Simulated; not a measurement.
# Si₃GeH₁₀: Born-Oppenheimer dynamics

Aim: follow Si₃GeH₁₀ for 50 steps with a Nosé-Hoover thermostat (300 K) and see how far bonds stretch and how energy moves between motion and potential.

Method: revPBE/def2-SVP with D3(BJ) with three-body dispersion; program: unnamed code, Gaussian basis.

**1. Structure used throughout**

An earlier PBE0-D4 in a triple-zeta def2 set relaxation fixed the geometry.

SMILES `[SiH3][SiH2][SiH2][GeH3]`, 14 atoms, charge 0, spin multiplicity 1.

Atoms are counted from 1 here; the program's logs count them from 0.

Bond lengths: Si1–Si2 2.338 Å, Si1–H5 1.488 Å, Si1–H6 1.488 Å, Si1–H7 1.488 Å, Si2–Si3 2.337 Å, Si2–H8 1.490 Å, Si2–H9 1.490 Å, Si3–Ge4 2.381 Å, Si3–H10 1.490 Å, Si3–H11 1.490 Å, Ge4–H12 1.538 Å, Ge4–H13 1.538 Å, Ge4–H14 1.538 Å. Angles: Si2–Si1–H5 109.9°, Si2–Si1–H6 111.3°, Si2–Si1–H7 109.5°, H5–Si1–H6 108.8°, H5–Si1–H7 108.5°, H6–Si1–H7 108.7°, Si1–Si2–Si3 109.6°, Si1–Si2–H8 110.1°, Si1–Si2–H9 109.2°, Si3–Si2–H8 110.8°, Si3–Si2–H9 108.9°, H8–Si2–H9 108.2°, Si2–Si3–Ge4 109.8°, Si2–Si3–H10 109.4°, Si2–Si3–H11 110.8°, Ge4–Si3–H10 109.0°, Ge4–Si3–H11 109.6°, H10–Si3–H11 108.2° and more.

**2. The run**

in.yaml

```yaml
crystal:
  periodic: [false, false, false]
  atoms:
    - {symbol: Si, position_ang: [-0.181312, 2.338641, 0.254410]}
    - {symbol: Si, position_ang: [0.579839, 0.481967, 1.454811]}
    - {symbol: Si, position_ang: [-0.391562, -1.461196, 0.593998]}
    - {symbol: Ge, position_ang: [0.039000, -1.609903, -1.742543]}
    - {symbol: H, position_ang: [-1.664800, 2.420455, 0.334402]}
    - {symbol: H, position_ang: [0.397364, 3.601186, 0.787498]}
    - {symbol: H, position_ang: [0.207859, 2.200443, -1.174898]}
    - {symbol: H, position_ang: [0.254384, 0.639236, 2.900480]}
    - {symbol: H, position_ang: [2.060544, 0.383293, 1.317943]}
    - {symbol: H, position_ang: [-1.864387, -1.417828, 0.813041]}
    - {symbol: H, position_ang: [0.145888, -2.670080, 1.278720]}
    - {symbol: H, position_ang: [-0.651811, -0.451307, -2.481128]}
    - {symbol: H, position_ang: [-0.481347, -2.935888, -2.322638]}
    - {symbol: H, position_ang: [1.550340, -1.519029, -2.014076]}
basis:
  gaussian: {orbitals: def2-SVP}
hamiltonian: {xc: {name: revPBE}, dispersion: d3bjatm}
md: {timestep: 2 fs, n_steps: 50, ensemble: nvt_nose_hoover, temperature: 300, initial_velocities: maxwell_boltzmann, seed: 536}
```

The run is started by

```
> dft run in.yaml --threads 4 --pin off --events-out ev --progress --plain --max-ram 11315MiB
```

Output, cut to the lines that bear on the results:

```text
Functional definition: revPBE
  name "revPBE"
  cite "Zhang & Yang, Phys. Rev. Lett. 80, 890 (1998) doi:10.1103/PhysRevLett.80.890"
  cite "Perdew, Burke & Ernzerhof, Phys. Rev. Lett. 77, 3865 (1996) doi:10.1103/PhysRevLett.77.3865"
[...]
1519 factors; their error is unknown
[...]
mean field -80289.84375171 eV, -2950.5973354644 hartree, gradient 4.3e-5 eV, S^2 0.000000; 0 other end points of the search recorded, 0 dependent functions left out
[...]
reference -80289.84380982 eV, -2950.5973376001 hartree; 42, 42 occupied and 94, 94 virtual orbitals, 1519 factors
md step     0: t =     0.00 fs  T =   300.0 K  F+E_penalty+E_count = -80290.68030327 eV  E_kin = 0.465336 eV  conserved = -80290.21496727 eV  (25 SCF iters)
[...]
md step    12: t =    24.00 fs  T =   183.6 K  F+E_penalty+E_count = -80290.48890905 eV  E_kin = 0.284714 eV  conserved = -80290.20912207 eV  (27 SCF iters, 3 dispersion substeps)
[...]
md step    24: t =    48.00 fs  T =   210.9 K  F+E_penalty+E_count = -80290.51072270 eV  E_kin = 0.327189 eV  conserved = -80290.20822583 eV  (27 SCF iters, 3 dispersion substeps)
[...]
md step    36: t =    72.00 fs  T =   181.1 K  F+E_penalty+E_count = -80290.42562768 eV  E_kin = 0.280972 eV  conserved = -80290.20129820 eV  (27 SCF iters, 3 dispersion substeps)
[...]
md step    50: t =   100.00 fs  T =   209.1 K  F+E_penalty+E_count = -80290.40947312 eV  E_kin = 0.324311 eV  conserved = -80290.20192612 eV  (26 SCF iters, 3 dispersion substeps)
Total energy: -80290.40953197 eV, -2950.6181275056 hartree
Atom 0 at    -0.282679     2.528028     0.394964 Å, force    -0.253423    -0.022420     1.062793 eV/Å
Atom 1 at     0.615751     0.499954     1.372888 Å, force    -0.015022     0.081864    -0.139604 eV/Å
Atom 2 at    -0.433218    -1.472655     0.538592 Å, force     0.165344     0.009625     0.839270 eV/Å
Atom 3 at     0.078648    -1.688301    -1.747187 Å, force     1.016235     0.877838    -0.178147 eV/Å
Atom 4 at    -1.438880     3.196112     1.195434 Å, force     0.526117    -0.488620    -0.274467 eV/Å
Atom 5 at     0.857853     3.525789     0.447230 Å, force    -0.138083    -0.082191    -0.334009 eV/Å
Atom 6 at    -0.839838     2.202845    -0.947853 Å, force     0.119383     0.109000    -0.368651 eV/Å
Atom 7 at     0.557038     0.616018     2.892034 Å, force     0.113821    -0.056973    -0.264139 eV/Å
Atom 8 at     2.063942     0.392795     0.881027 Å, force    -0.282463     0.114139     0.247883 eV/Å
Atom 9 at    -1.914722    -1.342184     0.795623 Å, force     0.007672    -0.127467    -0.065607 eV/Å
Atom 10 at     0.100432    -2.777814     1.173046 Å, force    -0.243295     0.558356    -0.057659 eV/Å
Atom 11 at     0.992050    -0.499749    -2.338491 Å, force    -0.607872    -0.531669     0.289736 eV/Å
Atom 12 at    -1.182489    -1.905988    -2.523204 Å, force    -0.806626     0.054745    -0.675391 eV/Å
Atom 13 at     0.886210    -2.967039    -1.890700 Å, force     0.398212    -0.496226    -0.082007 eV/Å
Dipole moment:    -0.030052     0.007471    -0.022535 e Å
```

It took 32 s on 4 threads of AMD EPYC 9R45, shared host.

**3. The trajectory**

One row in 4; energies are counted from the first frame:

```tsv
time (fs)	T (K)	potential (meV)	conserved (meV)	Si1–Si2 (Å)
0.0	300	0.0	0.00	2.338
8.0	201	162.7	8.75	2.382
16.0	218	129.4	0.78	2.432
24.0	184	191.4	5.85	2.464
32.0	194	177.3	4.06	2.468
40.0	229	132.7	5.82	2.436
48.0	211	169.6	6.74	2.383
56.0	230	152.6	8.29	2.328
64.0	151	288.0	10.75	2.287
72.0	181	254.7	13.67	2.273
80.0	209	225.7	12.32	2.290
88.0	190	278.2	18.72	2.339
96.0	222	243.2	14.72	2.396
```

Positions (Å) and forces (eV/Å) at 100.0 fs:

```xyz
14

Si   -0.283    2.528    0.395   -0.253   -0.022    1.063
Si    0.616    0.500    1.373   -0.015    0.082   -0.140
Si   -0.433   -1.473    0.539    0.165    0.010    0.839
Ge    0.079   -1.688   -1.747    1.016    0.878   -0.178
H    -1.439    3.196    1.195    0.526   -0.489   -0.274
H     0.858    3.526    0.447   -0.138   -0.082   -0.334
H    -0.840    2.203   -0.948    0.119    0.109   -0.369
H     0.557    0.616    2.892    0.114   -0.057   -0.264
H     2.064    0.393    0.881   -0.282    0.114    0.248
H    -1.915   -1.342    0.796    0.008   -0.127   -0.066
H     0.100   -2.778    1.173   -0.243    0.558   -0.058
H     0.992   -0.500   -2.338   -0.608   -0.532    0.290
H    -1.182   -1.906   -2.523   -0.807    0.055   -0.675
H     0.886   -2.967   -1.891    0.398   -0.496   -0.082
```

**4. Results**

| quantity | value |
| --- | --- |
| length | 50 steps of 2.0 fs |
| temperature, first and last frame | 300, 209 K |
| temperature, second half | mean 189 K, from 93 to 260 K |
| swing of the potential | 397 meV |
| largest change of the conserved energy | 27.62 meV |
| range of Si1–Si2 | 2.273 to 2.472 Å |

**Reading.** The temperature starts at 300 K and ranges from 93 to 300 K; in so small a system it swings widely. The conserved energy moves by 27.62 meV, 7.0 % of the potential's swing. Si1–Si2 swings most, by 0.20 Å; no bond breaks. A run of 100 fs gives no averages.
